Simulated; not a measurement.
**Ta3SiC2: what a guessed cell relaxes into**

Where does this trial cell of Ta3SiC2 go when cell and atoms are let free?

Program: an electronic-structure code. Level of theory: DFT PBE, scalar-relativistic, plane waves, PAW. These are calculated values, not measurements.

## (1) The structure to begin with

The structure is orthorhombic, space group Cmmm (No. 65). The conventional cell has a = 5.017 Å, b = 8.407 Å, c = 3.940 Å, α = 90.00°, β = 90.00°, γ = 90.00°. Around Ta (site symmetry m2m) lie 5 Ta at 2.39 to 2.93 Å and 4 C at 2.45 Å and 3 Si at 2.85 to 2.86 Å. Ta (site symmetry mmm) is surrounded by 4 Ta at 2.39 Å and 4 C at 2.45 Å and 4 Si at 3.19 Å. Around Si (site symmetry mmm) lie 10 Ta at 2.85 to 3.19 Å. C (site symmetry 2/m) is surrounded by 6 Ta at 2.45 Å and 2 C at 2.51 Å.

Structure file:

```
CELL_PARAMETERS angstrom
2.50866 -4.20342 0.00000
2.50866 4.20342 0.00000
0.00000 0.00000 3.93980
ATOMIC_POSITIONS crystal
Ta 0.16013 0.83987 0.00000
Ta 0.83987 0.16013 0.00000
Ta 0.00000 0.00000 0.50000
Si 0.50000 0.50000 0.00000
C 0.00000 0.50000 0.50000
C 0.50000 0.00000 0.50000
```

The cell is invented: species swapped into a database cell of CeGa2Cu3 (Cmmm, No. 65), with Si on the Ce sites, C on the Ga sites and Ta on the Cu sites. The dimensions are guesses.

## (2) Probe: one point on a coarse mesh

File input.yaml:

```yaml
crystal:
  lattice:
    - [2.50865522, -4.20341502, 0.0]
    - [2.50865522, 4.20341502, 0.0]
    - [0.0, 0.0, 3.93979805]
  atoms:
    - { symbol: Ta, position: [0.1601293, 0.8398707, 0.0] }
    - { symbol: Ta, position: [0.8398707, 0.1601293, 0.0] }
    - { symbol: Ta, position: [0.0, 0.0, 0.5] }
    - { symbol: Si, position: [0.5, 0.5, 0.0] }
    - { symbol: C, position: [0.0, 0.5, 0.5] }
    - { symbol: C, position: [0.5, 0.0, 0.5] }
basis:
  ecutwfc: 420
kpoints:
  mp_grid: { grid: [4, 4, 4] }
hamiltonian:
  xc: pbe
scf:
  occupations: { method: gaussian, width: 0.1 }
  lower_state_search: "off"
output:
  forces: true
  stress: true
  eigenvalues: true
```

Started as:

```sh
$ dft run input.yaml --threads 1 --pin off --max-ram 2560MiB --backend cpu --events-out ev --progress --plain --runs-dir out
```

What it wrote, cut to the lines that bear on the results:

```text
[...]
SCF converged after 7 iterations
Free energy (F): -30926.286632 eV
[...]
E sigma→0 (E₀):  -30926.276490 eV
Entropy (-TS):   -0.020284 eV (-3.381 meV/atom)
Fermi energy:    16.006657 eV
[...]
--- Forces (eV/Å), atoms counted from 1 ---
  atom   1  Ta     0.00000000    -7.10482741     0.00000000
  atom   2  Ta     0.00000000     7.10482741     0.00000000
  atom   3  Ta    -0.00000000     0.00000000     0.00000000
  atom   4  Si    -0.00000000     0.00000000     0.00000000
  atom   5  C      0.00000000     0.00000000     0.00000000
  atom   6  C     -0.00000000    -0.00000000     0.00000000
[...]
--- Stress (GPa, compression-positive) ---
      -10.358228       0.000000       0.000000
        0.000000      18.674010       0.000000
        0.000000       0.000000      42.711655
  P = ⅓ Tr σ = 17.0091 GPa (170.091 kbar)
--- Band table (eV; the first three rows and the last of 21) ---
[...]
```

It took 2.9 s on 1 thread of Arm Neoverse V2, shared host; peak memory 0.35 GiB.

The probe gives pressure 17.0 GPa, largest force 7.10 eV/Å, gap on this mesh none (metal). A guess like this is first relaxed loosely on the coarse mesh.

[end of part 1 of 4]
